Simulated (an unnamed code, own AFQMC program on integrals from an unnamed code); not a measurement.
**TiCl (quartet): AFQMC on the coupled-cluster ladder, def2-SVP**

Aim: compute TiCl (quartet) with auxiliary-field quantum Monte Carlo on the same integrals as coupled cluster, and set the energies side by side.

Computed with the unnamed code, Gaussian basis, and an in-house AFQMC program on its integrals; all values are calculated. Level: def2-SVP, frozen cores.

To be run: CCSD(T) on UHF; PBE (unrestricted); CCSDT(Q) on UHF; CCSD(T) on UHF; r2SCAN (unrestricted); PBE0 (unrestricted); B3LYP (unrestricted); CCSD(T) on UHF; PBE (unrestricted); wB97M-V (unrestricted); B2PLYP (unrestricted); r2SCAN (unrestricted); PBE0 (unrestricted); B3LYP (unrestricted); wB97M-V (unrestricted); B2PLYP (unrestricted); Phaseless AFQMC, CISD trial on UHF.

### 1 The geometry

The geometry is a PBE0/def2-TZVP stationary point (not a proven minimum) of the parent state, kept for this charge and spin.

2 atoms, charge 0, spin multiplicity 4.

Atoms are counted from 1 here; the program's logs count them from 0.

No contacts short enough for the rule that draws bonds.

### 2 CCSD(T) on UHF

in.yaml

```yaml
crystal:
  periodic: [false, false, false]
  atoms:
    - {symbol: Ti, position_ang: [0.000000, 0.000000, 0.000000]}
    - {symbol: Cl, position_ang: [0.000000, 0.000000, 3.280600]}
basis:
  gaussian: {orbitals: def2-SVP}
magnetization: {spin_polarized: true, initial_magnetization: 3}
correlation: {method: ccsd_t, electrons: outside_noble_gas, hamiltonian_folder: ham}
```

On the command line:

```bash
$ dft run in.yaml --threads 1 --pin off --events-out ev --progress --plain --max-ram 16896MiB --backend cuda --devices 0, --max-vram 18GiB
```

Log, shortened:

```text
Functional definition: HF
  name "HF"
  cite "Fock, Z. Phys. 61, 126 (1930) doi:10.1007/BF01340294"
  parent pbe
[...]
510 factors; integrals over basis functions are off by at most 2.7e-4 eV
[...]
mean field -35583.54027244 eV, -1307.6709856223 hartree, gradient 8.4e-6 eV, S^2 3.753093; 36 other end points of the search recorded, 0 dependent functions left out
determinant -35583.54027244 eV, -1307.6709856223 hartree, with singles and doubles -35587.92439890 eV, -1307.8320992979 hartree
determinant -35583.52545906 eV, -1307.6704412408 hartree, with singles and doubles -35587.90594309 eV, -1307.8314210595 hartree
determinant -35583.47070131 eV, -1307.6684289302 hartree, with singles and doubles -35587.83594598 eV, -1307.8288487133 hartree
determinant -35583.27126585 eV, -1307.6610998125 hartree, with singles and doubles -35587.76469786 eV, -1307.8262303931 hartree
determinant -35583.10293626 eV, -1307.6549138141 hartree, with singles and doubles -35587.59951304 eV, -1307.8201599629 hartree
determinant -35582.50971119 eV, -1307.6331131950 hartree, with singles and doubles -35587.11855790 eV, -1307.8024851875 hartree
determinant -35582.39668543 eV, -1307.6289595749 hartree, with singles and doubles -35587.00700454 eV, -1307.7983856771 hartree
determinant -35582.31108817 eV, -1307.6258139334 hartree, with singles and doubles -35586.97372412 eV, -1307.7971626444 hartree
[...]
determinant -35581.27714527 eV, -1307.5878172326 hartree, with singles and doubles -35586.00703061 eV, -1307.7616373130 hartree
determinant -35581.26933195 eV, -1307.5875300985 hartree, with singles and doubles -35586.00036124 eV, -1307.7613922183 hartree
determinant -35580.18647992 eV, -1307.5477360203 hartree, with singles and doubles -35584.82246470 eV, -1307.7181053186 hartree
determinant -35583.54027244 eV, -1307.6709856223 hartree, with singles and doubles -35587.93293156 eV, -1307.8324128676 hartree
determinant -35583.52545906 eV, -1307.6704412408 hartree, with singles and doubles -35587.91596058 eV, -1307.8317891954 hartree
determinant -35583.47070131 eV, -1307.6684289302 hartree, with singles and doubles -35587.83797654 eV, -1307.8289233348 hartree
determinant -35583.27126585 eV, -1307.6610998125 hartree, with singles and doubles -35587.87271966 eV, -1307.8302001212 hartree
determinant -35583.10293626 eV, -1307.6549138141 hartree, with singles and doubles -35587.76573899 eV, -1307.8262686539 hartree
14 core orbitals not correlated: weight in the atoms' cores, before any rotation towards them, 1.000 or more for the frozen orbitals, at most 0.000 for the correlated occupied ones
reference -35583.54027244 eV, -1307.6709856223 hartree; 7, 4 occupied and 28, 31 virtual orbitals, 510 factors
second order -3.93803323 eV of doubles, -0.00000000 eV of singles
cycle   1  -4.39265972 eV  change   -6.0e-7 eV  update   9.0e-6
[...]
cycle   6  -4.39267884 eV  change   -8.4e-6 eV  update   4.4e-6
perturbative correction -0.08349076 eV, -0.0030682287 hartree
Total energy: -35588.01644203 eV, -1307.8354818208 hartree
```

Wall time 11 s (1 × NVIDIA H100 80GB HBM3 with 1 thread of AMD EPYC 7R13 (Zen 3), shared host); peak host memory 1.5 GiB.

From the report: ⟨S²⟩ of the determinant 3.753 (pure quartet: 3.75); correlation -4.4762 eV; T1 0.027; largest double amplitude 0.07.

This run also writes the integrals to the folder ham.

### 3 PBE (unrestricted)

in.yaml: that of step 2 with these lines changed.

```diff
@@ -8,2 +8,3 @@
 magnetization: {spin_polarized: true, initial_magnetization: 3}
-correlation: {method: ccsd_t, electrons: outside_noble_gas, hamiltonian_folder: ham}
+hamiltonian: {xc: {name: PBE}}
+output: {orbitals: {seedname: orbitals}}
```

On the command line:

```bash
$ dft run in.yaml --threads 1 --pin off --events-out ev --progress --plain --max-ram 5632MiB --backend cpu
```

Log, shortened:

```text
Functional definition: PBE
  name "PBE"
  cite "Perdew, Burke & Ernzerhof, Phys. Rev. Lett. 77, 3865 (1996) doi:10.1103/PhysRevLett.77.3865"
  parent pbe
[...]
575 factors; their error is unknown
[...]
mean field -35616.77019649 eV, -1308.8921628070 hartree, gradient 6.7e-6 eV, S^2 3.808965; 9 other end points of the search recorded, 0 dependent functions left out
reference -35616.77024664 eV, -1308.8921646499 hartree; 21, 18 occupied and 28, 31 virtual orbitals, 575 factors
Total energy: -35616.77024664 eV, -1308.8921646499 hartree
```

Run time: 17 s. Hardware: 1 thread of AMD EPYC 7R13 (Zen 3), shared host; peak memory 1.5 GiB.

From the report: ⟨S²⟩ of the determinant 3.809 (pure quartet: 3.75).

### 4 CCSDT(Q) on UHF

in.yaml: that of step 3 with these lines changed.

```diff
@@ -8,3 +8,2 @@
 magnetization: {spin_polarized: true, initial_magnetization: 3}
-hamiltonian: {xc: {name: PBE}}
-output: {orbitals: {seedname: orbitals}}
+correlation: {method: ccsdt_q, electrons: outside_noble_gas}
```

On the command line:

```bash
$ dft run in.yaml --threads 1 --pin off --events-out ev --progress --plain --max-ram 16896MiB --backend cuda --devices 0, --max-vram 18GiB
```

Log, shortened:

```text
Functional definition: HF
  name "HF"
  cite "Fock, Z. Phys. 61, 126 (1930) doi:10.1007/BF01340294"
  parent pbe
[...]
843 factors; integrals over basis functions are off by at most 1.1e-7 eV
[...]
mean field -35583.54040010 eV, -1307.6709903136 hartree, gradient 1.3e-6 eV, S^2 3.753093; 37 other end points of the search recorded, 0 dependent functions left out
determinant -35583.54040010 eV, -1307.6709903136 hartree, with singles and doubles -35587.92456161 eV, -1307.8321052777 hartree
determinant -35583.52558525 eV, -1307.6704458779 hartree, with singles and doubles -35587.90610502 eV, -1307.8314270104 hartree
determinant -35583.47082054 eV, -1307.6684333122 hartree, with singles and doubles -35587.83610392 eV, -1307.8288545174 hartree
determinant -35583.27138911 eV, -1307.6611043422 hartree, with singles and doubles -35587.76485416 eV, -1307.8262361370 hartree
[...]
determinant -35583.47082054 eV, -1307.6684333122 hartree, with singles and doubles -35587.83813491 eV, -1307.8289291549 hartree
determinant -35583.27138911 eV, -1307.6611043422 hartree, with singles and doubles -35587.87287907 eV, -1307.8302059794 hartree
determinant -35583.10308329 eV, -1307.6549192174 hartree, with singles and doubles -35587.76591621 eV, -1307.8262751667 hartree
14 core orbitals not correlated: weight in the atoms' cores, before any rotation towards them, 1.000 or more for the frozen orbitals, at most 0.000 for the correlated occupied ones
reference -35583.54040010 eV, -1307.6709903136 hartree; 7, 4 occupied and 28, 31 virtual orbitals, 843 factors
second order -3.93806242 eV of doubles, -0.00000000 eV of singles
cycle   1  -4.24566831 eV  change   -3.1e-1 eV  update   5.8e-2
[...]
cycle  25  -4.49405546 eV  change   -2.6e-7 eV  update   1.3e-6
perturbative correction -0.01182956 eV, -0.0004347284 hartree
Total energy: -35588.04628512 eV, -1307.8365785341 hartree
```

Wall time 24 s (1 × NVIDIA H100 80GB HBM3 with 1 thread of AMD EPYC 7R13 (Zen 3), shared host); peak host memory 1.5 GiB.

From the report: ⟨S²⟩ of the determinant 3.753 (pure quartet: 3.75); correlation -4.5059 eV; T1 0.033; largest double amplitude 0.10.

### 5 CCSD(T) on UHF

in.yaml

```yaml
crystal:
  periodic: [false, false, false]
  atoms:
    - {symbol: Ti, position_ang: [0.000000, 0.000000, 0.000000]}
    - {symbol: Cl, position_ang: [0.000000, 0.000000, 3.280600]}
basis:
  gaussian: {orbitals: def2-TZVPP}
magnetization: {spin_polarized: true, initial_magnetization: 3}
correlation: {method: ccsd_t, electrons: outside_noble_gas}
```

The command is unchanged.

Log, shortened:

```text
Functional definition: HF
  name "HF"
  cite "Fock, Z. Phys. 61, 126 (1930) doi:10.1007/BF01340294"
  parent pbe
[...]
678 factors; integrals over basis functions are off by at most 1.0e-3 eV
[...]
mean field -35591.16550226 eV, -1307.9512076495 hartree, gradient 3.0e-9 eV, S^2 3.753159; 26 other end points of the search recorded, 0 dependent functions left out
determinant -35591.16550226 eV, -1307.9512076495 hartree, with singles and doubles -35597.59797493 eV, -1308.1875966600 hartree
determinant -35591.15288594 eV, -1307.9507440083 hartree, with singles and doubles -35597.58247685 eV, -1308.1870271162 hartree
determinant -35591.10709367 eV, -1307.9490611735 hartree, with singles and doubles -35597.52773223 eV, -1308.1850152887 hartree
determinant -35590.88282614 eV, -1307.9408194937 hartree, with singles and doubles -35597.45315164 eV, -1308.1822745022 hartree
[...]
determinant -35591.15288594 eV, -1307.9507440083 hartree, with singles and doubles -35597.60625088 eV, -1308.1879007958 hartree
determinant -35591.10709367 eV, -1307.9490611735 hartree, with singles and doubles -35597.54461858 eV, -1308.1856358503 hartree
determinant -35590.88282614 eV, -1307.9408194937 hartree, with singles and doubles -35597.53324736 eV, -1308.1852179658 hartree
determinant -35590.72825923 eV, -1307.9351392646 hartree, with singles and doubles -35597.42344426 eV, -1308.1811827763 hartree
14 core orbitals not correlated: weight in the atoms' cores, before any rotation towards them, 0.999 or more for the frozen orbitals, at most 0.000 for the correlated occupied ones
reference -35591.16550226 eV, -1307.9512076495 hartree; 7, 4 occupied and 85, 88 virtual orbitals, 678 factors
second order -5.89124017 eV of doubles, -0.00000000 eV of singles
cycle   1  -6.45574342 eV  change   -1.7e-7 eV  update   7.8e-6
perturbative correction -0.26544839 eV, -0.0097550484 hartree
Total energy: -35597.88669407 eV, -1308.1982068927 hartree
```

Run time: 17 s. Hardware: 1 × NVIDIA H100 80GB HBM3 with 1 thread of AMD EPYC 7R13 (Zen 3), shared host; peak host memory 1.5 GiB.

From the report: ⟨S²⟩ of the determinant 3.753 (pure quartet: 3.75); correlation -6.7212 eV; T1 0.024; largest double amplitude 0.04.

### 6 r2SCAN (unrestricted)

in.yaml: that of step 5 with these lines changed.

```diff
@@ -6,4 +6,4 @@
 basis:
-  gaussian: {orbitals: def2-TZVPP}
+  gaussian: {orbitals: def2-SVP}
 magnetization: {spin_polarized: true, initial_magnetization: 3}
-correlation: {method: ccsd_t, electrons: outside_noble_gas}
+hamiltonian: {xc: {name: r2SCAN}}
```

On the command line:

```bash
$ dft run in.yaml --threads 1 --pin off --events-out ev --progress --plain --max-ram 5632MiB --backend cpu
```

Log, shortened:

```text
Functional definition: r2SCAN
  name "r2SCAN"
  cite "Furness, Kaplan, Ning, Perdew & Sun, J. Phys. Chem. Lett. 11, 8208 (2020) doi:10.1021/acs.jpclett.0c02405"
  cite "Furness, Kaplan, Ning, Perdew & Sun, J. Phys. Chem. Lett. 11, 9248 (2020) doi:10.1021/acs.jpclett.0c03077"
  parent r2scan
[...]
575 factors; their error is unknown
[...]
mean field -35626.74334103 eV, -1309.2586691090 hartree, gradient 5.6e-6 eV, S^2 3.825801; 6 other end points of the search recorded, 0 dependent functions left out
reference -35626.74335682 eV, -1309.2586696891 hartree; 21, 18 occupied and 28, 31 virtual orbitals, 575 factors
Total energy: -35626.74335682 eV, -1309.2586696891 hartree
```

Wall time 36 s (1 thread of AMD EPYC 7R13 (Zen 3), shared host); peak memory 1.5 GiB.

From the report: ⟨S²⟩ of the determinant 3.826 (pure quartet: 3.75).

### 7 PBE0 (unrestricted)

in.yaml: that of step 6 with these lines changed.

```diff
@@ -8,2 +8,3 @@
 magnetization: {spin_polarized: true, initial_magnetization: 3}
-hamiltonian: {xc: {name: r2SCAN}}
+hamiltonian: {xc: {name: PBE0}}
+output: {orbitals: {seedname: orbitals}}
```

Same command.

Log, shortened:

```text
Functional definition: PBE0
  name "PBE0"
  cite "Adamo & Barone, J. Chem. Phys. 110, 6158 (1999) doi:10.1063/1.478522"
  cite "Perdew, Burke & Ernzerhof, Phys. Rev. Lett. 77, 3865 (1996) doi:10.1103/PhysRevLett.77.3865"
  parent pbe
[...]
510 factors; integrals over basis functions are off by at most 2.7e-4 eV
[...]
mean field -35618.68032164 eV, -1308.9623586116 hartree, gradient 5.5e-6 eV, S^2 3.776150; 8 other end points of the search recorded, 0 dependent functions left out
reference -35618.68035455 eV, -1308.9623598210 hartree; 21, 18 occupied and 28, 31 virtual orbitals, 510 factors
Total energy: -35618.68035455 eV, -1308.9623598210 hartree
```

Wall time 12 s (1 thread of AMD EPYC 7R13 (Zen 3), shared host); peak memory 1.5 GiB.

From the report: ⟨S²⟩ of the determinant 3.776 (pure quartet: 3.75).

### 8 B3LYP (unrestricted)

in.yaml: that of step 7 with these lines changed.

```diff
@@ -8,3 +8,2 @@
 magnetization: {spin_polarized: true, initial_magnetization: 3}
-hamiltonian: {xc: {name: PBE0}}
-output: {orbitals: {seedname: orbitals}}
+hamiltonian: {xc: {name: B3LYP}}
```

The command is unchanged.

Log, shortened:

```text
Functional definition: B3LYP
  name "B3LYP"
  cite "Stephens, Devlin, Chabalowski & Frisch, J. Phys. Chem. 98, 11623 (1994) doi:10.1021/j100096a001"
  cite "Becke, Phys. Rev. A 38, 3098 (1988) doi:10.1103/PhysRevA.38.3098"
  cite "Lee, Yang & Parr, Phys. Rev. B 37, 785 (1988) doi:10.1103/PhysRevB.37.785"
  cite "Vosko, Wilk & Nusair, Can. J. Phys. 58, 1200 (1980) doi:10.1139/p80-159"
[...]
510 factors; integrals over basis functions are off by at most 2.7e-4 eV
[...]
mean field -35629.07585312 eV, -1309.3443873471 hartree, gradient 7.2e-6 eV, S^2 3.762359; 8 other end points of the search recorded, 0 dependent functions left out
reference -35629.07605502 eV, -1309.3443947667 hartree; 21, 18 occupied and 28, 31 virtual orbitals, 510 factors
Total energy: -35629.07605502 eV, -1309.3443947667 hartree
```

Run time: 10 s. Hardware: 1 thread of AMD EPYC 7R13 (Zen 3), shared host; peak memory 1.5 GiB.

From the report: ⟨S²⟩ of the determinant 3.762 (pure quartet: 3.75).

### 9 CCSD(T) on UHF

in.yaml: that of step 8 with these lines changed.

```diff
@@ -6,4 +6,4 @@
 basis:
-  gaussian: {orbitals: def2-SVP}
+  gaussian: {orbitals: "def2-QZVPP.json"}
 magnetization: {spin_polarized: true, initial_magnetization: 3}
-hamiltonian: {xc: {name: B3LYP}}
+correlation: {method: ccsd_t, electrons: outside_noble_gas}
```

On the command line:

```bash
$ dft run in.yaml --threads 1 --pin off --events-out ev --progress --plain --max-ram 16896MiB --backend cuda --devices 0, --max-vram 18GiB
```

Log, shortened:

```text
Functional definition: HF
  name "HF"
  cite "Fock, Z. Phys. 61, 126 (1930) doi:10.1007/BF01340294"
  parent pbe
[...]
1029 factors; integrals over basis functions are off by at most 1.2e-3 eV
[...]
mean field -35591.98644626 eV, -1307.9813767850 hartree, gradient 3.1e-6 eV, S^2 3.753386; 28 other end points of the search recorded, 0 dependent functions left out
determinant -35591.98644626 eV, -1307.9813767850 hartree, with singles and doubles -35599.08295191 eV, -1308.2421685575 hartree
determinant -35591.97388477 eV, -1307.9809151588 hartree, with singles and doubles -35599.06821984 eV, -1308.2416271639 hartree
determinant -35591.92845170 eV, -1307.9792455244 hartree, with singles and doubles -35599.01600177 eV, -1308.2397081855 hartree
determinant -35591.69811278 eV, -1307.9707807253 hartree, with singles and doubles -35598.93387021 eV, -1308.2366899063 hartree
[...]
determinant -35591.97388477 eV, -1307.9809151588 hartree, with singles and doubles -35599.03838205 eV, -1308.2405306456 hartree
determinant -35591.92845170 eV, -1307.9792455244 hartree, with singles and doubles -35598.97795897 eV, -1308.2383101382 hartree
determinant -35591.69811278 eV, -1307.9707807253 hartree, with singles and doubles -35598.95667381 eV, -1308.2375279231 hartree
determinant -35591.54509599 eV, -1307.9651574618 hartree, with singles and doubles -35598.84657652 eV, -1308.2334819224 hartree
14 core orbitals not correlated: weight in the atoms' cores, before any rotation towards them, 0.999 or more for the frozen orbitals, at most 0.000 for the correlated occupied ones
reference -35591.98644626 eV, -1307.9813767850 hartree; 7, 4 occupied and 142, 145 virtual orbitals, 1029 factors
second order -6.54506325 eV of doubles, -0.00000000 eV of singles
cycle   1  -7.06687564 eV  change   -9.3e-7 eV  update   7.8e-6
perturbative correction -0.33171671 eV, -0.0121903641 hartree
Total energy: -35599.38503860 eV, -1308.2532700388 hartree
```

Wall time 26 s (1 × NVIDIA H100 80GB HBM3 with 1 thread of AMD EPYC 7R13 (Zen 3), shared host); peak host memory 1.5 GiB.

From the report: ⟨S²⟩ of the determinant 3.753 (pure quartet: 3.75); correlation -7.3986 eV; T1 0.023; largest double amplitude 0.03.

### 10 PBE (unrestricted)

in.yaml

```yaml
crystal:
  periodic: [false, false, false]
  atoms:
    - {symbol: Ti, position_ang: [0.000000, 0.000000, 0.000000]}
    - {symbol: Cl, position_ang: [0.000000, 0.000000, 3.280600]}
basis:
  gaussian: {orbitals: def2-TZVP}
magnetization: {spin_polarized: true, initial_magnetization: 3}
hamiltonian: {xc: {name: PBE}}
output: {orbitals: {seedname: orbitals}}
```

On the command line:

```bash
$ dft run in.yaml --threads 1 --pin off --events-out ev --progress --plain --max-ram 5632MiB --backend cpu
```

Log, shortened:

```text
Functional definition: PBE
  name "PBE"
  cite "Perdew, Burke & Ernzerhof, Phys. Rev. Lett. 77, 3865 (1996) doi:10.1103/PhysRevLett.77.3865"
  parent pbe
[...]
669 factors; their error is unknown
[...]
mean field -35624.50787253 eV, -1309.1765171568 hartree, gradient 4.9e-6 eV, S^2 3.798327; 11 other end points of the search recorded, 0 dependent functions left out
reference -35624.50791379 eV, -1309.1765186731 hartree; 21, 18 occupied and 61, 64 virtual orbitals, 669 factors
Total energy: -35624.50791379 eV, -1309.1765186731 hartree
```

Wall time 22 s (1 thread of AMD EPYC 7R13 (Zen 3), shared host); peak memory 1.5 GiB.

From the report: ⟨S²⟩ of the determinant 3.798 (pure quartet: 3.75).

### 11 wB97M-V (unrestricted)

in.yaml: that of step 10 with these lines changed.

```diff
@@ -6,5 +6,5 @@
 basis:
-  gaussian: {orbitals: def2-TZVP}
+  gaussian: {orbitals: def2-SVP}
 magnetization: {spin_polarized: true, initial_magnetization: 3}
-hamiltonian: {xc: {name: PBE}}
+hamiltonian: {xc: {name: wB97M-V}}
 output: {orbitals: {seedname: orbitals}}
```

Same command.

Log, shortened:

```text
Functional definition: wB97M-V
  name "wB97M-V"
  cite "Mardirossian & Head-Gordon, J. Chem. Phys. 144, 214110 (2016) doi:10.1063/1.4952647"
  cite "Becke, J. Chem. Phys. 107, 8554 (1997) doi:10.1063/1.475007"
  cite "Vydrov & Van Voorhis, J. Chem. Phys. 133, 244103 (2010) doi:10.1063/1.3521275"
  # Of w^i u^j: cxij and so on, Table III.
[...]
  gx(w, u) = 1 - cx + cx01*u + cx10*w
  gss(w, u) = css00 + css04*u^4 + css10*w + css20*w^2 + css43*w^4*u^3
  gos(w, u) = cos00 + cos10*w + (cos20 + cos21*u)*w^2 + (cos60 + cos61*u)*w^6
[...]
      + integral(e_c_pw_mod_opposite_spin*gos(b97_w_opposite, b97_u_opposite)) + vv10(b, c)
510 factors; integrals over basis functions are off by at most 2.7e-4 eV
98 factors; integrals over basis functions are off by at most 3.3e-4 eV
[...]
mean field -35626.04594596 eV, -1309.2330403127 hartree, gradient 6.4e-6 eV, S^2 3.752833; 9 other end points of the search recorded, 0 dependent functions left out
reference -35626.04598881 eV, -1309.2330418874 hartree; 21, 18 occupied and 28, 31 virtual orbitals, 510 factors
Total energy: -35626.04598881 eV, -1309.2330418874 hartree
```

Wall time 53 s (1 thread of AMD EPYC 7R13 (Zen 3), shared host); peak memory 1.5 GiB.

From the report: ⟨S²⟩ of the determinant 3.753 (pure quartet: 3.75).

### 12 B2PLYP (unrestricted)

in.yaml: that of step 11 with these lines changed.

```diff
@@ -8,3 +8,3 @@
 magnetization: {spin_polarized: true, initial_magnetization: 3}
-hamiltonian: {xc: {name: wB97M-V}}
-output: {orbitals: {seedname: orbitals}}
+hamiltonian: {xc: {name: B2PLYP}}
+correlation: {electrons: outside_noble_gas}
```

Same command.

Log, shortened:

```text
Functional definition: B2PLYP
  name "B2PLYP"
  cite "Grimme, J. Chem. Phys. 124, 034108 (2006) doi:10.1063/1.2148954"
  cite "Becke, Phys. Rev. A 38, 3098 (1988) doi:10.1103/PhysRevA.38.3098"
  cite "Lee, Yang & Parr, Phys. Rev. B 37, 785 (1988) doi:10.1103/PhysRevB.37.785"
[...]
510 factors; integrals over basis functions are off by at most 2.7e-4 eV
[...]
mean field -35615.95717524 eV, -1308.8622848274 hartree, gradient 2.8e-7 eV, S^2 3.753196; 8 other end points of the search recorded, 0 dependent functions left out
14 core orbitals not correlated: weight in the atoms' cores, before any rotation towards them, 1.000 or more for the frozen orbitals, at most 0.000 for the correlated occupied ones
reference -35615.95729992 eV, -1308.8622894090 hartree; 7, 4 occupied and 28, 31 virtual orbitals, 510 factors
second order -5.01487464 eV of doubles, -0.00000000 eV of singles
Total energy: -35617.31131607 eV, -1308.9120485849 hartree
```

It took 19 s on 1 thread of AMD EPYC 7R13 (Zen 3), shared host; peak memory 1.5 GiB.

From the report: ⟨S²⟩ of the determinant 3.753 (pure quartet: 3.75).

(Continued in part 2 of 2.)
